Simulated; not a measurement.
# KCoF3 (Pm-3m): single point from an input typed as a dict

Wanted for KCoF3 (Pm-3m): a single point from an input typed as a dict.

Computed with the Python package of the program. Level of theory: DFT PBE, plane waves, PAW.

**1. The system**

It takes space group Pm-3m (No. 221, cubic). Conventional cell: a = 4.071 Å, b = 4.071 Å, c = 4.071 Å, α = 90.00°, β = 90.00°, γ = 90.00°. Around K (site symmetry m-3m) lie 12 F at 2.88 Å. Co (site symmetry m-3m) is surrounded by 6 F at 2.04 Å. F (site symmetry 4/mmm) has 2 Co at 2.04 Å and 4 K at 2.88 Å as nearest neighbours.

The script holds or builds the structure itself.

**2. The script**

The input, run_deck.py:

```python
# -*- coding: utf-8 -*-
'''Single point of KCoF3 through the engine session.'''

import warnings

import dft as az
import numpy as np

warnings.simplefilter('ignore', az.DeckWarning)

settings = {
    'crystal': {
        'lattice': [[4.071, 0.0, 0.0], [0.0, 4.071, 0.0], [0.0, 0.0, 4.071]],
        'atoms': [
            {'symbol': 'K', 'position': [0.0, 0.0, 0.0]},
            {'symbol': 'Co', 'position': [0.5, 0.5, 0.5], 'spin': 3.2},
            {'symbol': 'F', 'position': [0.0, 0.5, 0.5]},
            {'symbol': 'F', 'position': [0.5, 0.0, 0.5]},
            {'symbol': 'F', 'position': [0.5, 0.5, 0.0]},
        ],
    },
    'magnetization': {'spin_polarized': True},
    'kpoints': {'mp_grid': {'kspacing': 0.3}},
    'hamiltonian': {'xc': 'pbe'},
    'scf': {'occupations': {'method': 'fermi_dirac', 'width': 0.15}},
    'basis': {'ecutwfc': 470},
    'output': {'stress': True, 'eigenvalues': True},
}

done = az.Session.from_dict(settings).plan(threads=1).execute()
data = done.report

print(f'free energy      {data["free_energy_ev"]:.5f} eV')
print(f'per atom         {data["free_energy_ev"] / len(done.lattice.sites):.5f} eV')
print(f'SCF iterations   {data["n_iterations"]}  (converged: {data["converged"]})')

# the stress is positive in compression
stress = np.array(data['stress_gpa'])
print(f'pressure {np.trace(stress) / 3:.3f} GPa')
print('stress tensor, GPa, positive in compression')
print(np.round(stress, 3) + 0.0)

print('site moments (muB):', [round(m, 2) for m in data['site_moments_mub']])
print('electrons up, down:', [round(n, 3) for n in data['spin_occupation_sums']])

print('energy terms (eV)')
for term, value in data['components'].items():
    if abs(value) > 1e-9:
        print(f'  {term:26s} {value:16.5f}')

print('doubts on the final state:', data['published_state_doubts'] or 'none')
print('warnings:', sorted({n['data']['kind'] for n in done.notices if n['data'].get('severity') in ('warning', 'doubt')}) or 'none')
```

**3. Launch**

Launch:

```sh
> python run_deck.py
```

Log:

```text
free energy      -9091.68572 eV
per atom         -1818.33714 eV
SCF iterations   13  (converged: True)
pressure 2.447 GPa
stress tensor, GPa, positive in compression
[[2.447 0.    0.   ]
 [0.    2.447 0.   ]
 [0.    0.    2.447]]
site moments (muB): [-0.0, 2.56, 0.09, 0.09, 0.09]
electrons up, down: [24.995, 22.005]
energy terms (eV)
  e_band                           -593.28585
  e_kinetic                        1314.61469
  e_local                         -6450.72151
  e_nonlocal                        702.72601
  e_hartree                        2616.53309
  e_xc                             -529.35163
  e_vxc                            -671.17305
  e_paw                           -2903.53523
  e_vpaw                           -721.80617
  e_augmentation_tail                 0.00499
  e_ewald                         -3841.71884
  e_smearing                         -0.23731
doubts on the final state: none
warnings: none
```

Wall time 5.9 s (1 thread of Intel Xeon 6975P-C (Granite Rapids), shared host); peak memory 0.48 GiB.

Lines on the test bed's own set-up are left out of the output.

A comment line of the script is reworded here; the code is as run.

**4. What the engine kept of the run**

From the engine's report, whether the script printed it or not:

| item | value |
| --- | --- |
| SCF cycles in all | 13 |
| k-points solved | 20 |
| plane waves | 1551 |
| bands | 32 |
| valence electrons | 47 |
| free energy (eV) | -9091.68572 |
| Fermi level (eV) | 7.107 |
| pressure (GPa; positive when compressed) | 2.45 |

**5. Again, from the shell**

The engine's input of that run, saved to a file, gives the whole log.

The input, input.yaml:

```yaml
crystal:
  lattice:
    - [4.071, 0.0, 0.0]
    - [0.0, 4.071, 0.0]
    - [0.0, 0.0, 4.071]
  atoms:
    - { symbol: K, position: [0.0, 0.0, 0.0] }
    - { symbol: Co, position: [0.5, 0.5, 0.5], spin: 3.2 }
    - { symbol: F, position: [0.0, 0.5, 0.5] }
    - { symbol: F, position: [0.5, 0.0, 0.5] }
    - { symbol: F, position: [0.5, 0.5, 0.0] }
magnetization:
  spin_polarized: true
kpoints:
  mp_grid: { kspacing: 0.3 }
hamiltonian:
  xc: pbe
scf:
  occupations: { method: fermi_dirac, width: 0.15 }
basis:
  ecutwfc: 470
output:
  stress: true
  eigenvalues: true
```

Launch:

```sh
> dft run input.yaml --threads 1 --pin off --max-ram 3072MiB --backend cpu --events-out ev --progress --plain --runs-dir out
```

Log, shortened:

```text
Warning: where an SCF of this run starts from atoms to list the orders of its open shells, Co (site 1, from 0) starts with 3.00 μB on its 3d shell, in the place of the 3.20 μB that the deck gives it: its open shells can hold no more by Hund's first rule. To start from spheres of the given [...]
Warning: RAYON_NUM_THREADS=1 ignored (pool sized by the plan → 1); use --threads N
band count auto-derived: 32 (N_el = 47.0; filled up to band 24; 31 by the electrons, moments and atoms)
[...]
Pseudopotentials: kind: paw
Pseudopotential: K, paw, valence charge 9, recommended cutoff 420 eV (normal), K.paw
Pseudopotential: Co, paw, valence charge 17, recommended cutoff 420 eV (normal), Co.paw
Pseudopotential: F, paw, valence charge 7, recommended cutoff 420 eV (normal), F.paw
Functional definition: PBE
[...]
Crystal: 5 atoms, lattice volume = 67.469 Å³
Basis set: ecut = 470 eV, 1551 PW (Γ)
Bands: 32, of which v1, the nominal top of the filled ones, is band 24 counted from 1 (23 counted from 0)
Symmetry: 48 space group operations
[...]
the search or the solves at the SCF's close seem to have found levels that the self-consistency loop had missed (the run counts 1). By its estimate they hold under 1e-12 electrons; where the run keeps them, the occupations were computed again with them
SCF converged after 13 iterations
Magnetization: 2.9904 μB (24.9952 up, 22.0048 down)
Absolute magnetization: 3.0064 μB (∫|ρ↑−ρ↓|, with the PAW one-centre terms)
Spin contamination: 0.0044 ħ² per cell (⟨S²⟩ above its minimum at these occupations)
Per-site moments (μB) at R_I (Å): [(-0.001016691868914553, 1.1874355788118043), (2.5574897315083973, 0.83964375), (0.08774645577447182, 0.83964375), (0.08774645577447167, 0.83964375), (0.0877464557744712, 0.83964375)]
Free energy (F): -9091.685719 eV
[...]
E sigma→0 (E₀):  -9091.567066 eV
Entropy (-TS):   -0.237305 eV (-47.461 meV/atom)
Fermi energy:    7.106762 eV
[...]
--- Stress (GPa, compression-positive) ---
        2.446560       0.000000       0.000000
       -0.000000       2.446560       0.000000
        0.000000       0.000000       2.446560
  P = ⅓ Tr σ = 2.4466 GPa (24.466 kbar)
--- Band table (eV; the first three rows and the last of 40) ---
[...]
```

Wall time 5.9 s (1 thread of Intel Xeon 6975P-C (Granite Rapids), shared host); peak memory 0.46 GiB.

Script and command line differ by 0.000 meV in the energy.

**6. Outcome**

| quantity | value |
| --- | --- |
| free energy | -9091.6857 eV (-1818.3371 eV/atom) |
| gap on the mesh | none |
| pressure | 2.45 GPa |
| moment, net / absolute | 2.99 / 3.01 μB per cell |

In words: The mesh shows no gap. The pressure of 2.4 GPa means that the cell would grow if relaxed at this level. The magnetic order follows from the starting moments and needn't be the lowest. The energy terms are those on the plane-wave grid, with the one-centre PAW part apart; e_band, e_vxc and e_vpaw aren't summands of the total. For a metal this k-point mesh is coarse: on a finer one energies can move by several to tens of meV an atom and pressures by half a GPa or more, differences at one mesh by less. The smearing is wide enough that free energy and stress hold a thermal part of the electrons. With one magnetic atom the cell can hold only ferromagnetic order. Without a Hubbard U or exact exchange, semilocal functionals often make such 3d compounds metallic or too weakly gapped. Levels are Kohn-Sham eigenvalues on this mesh.
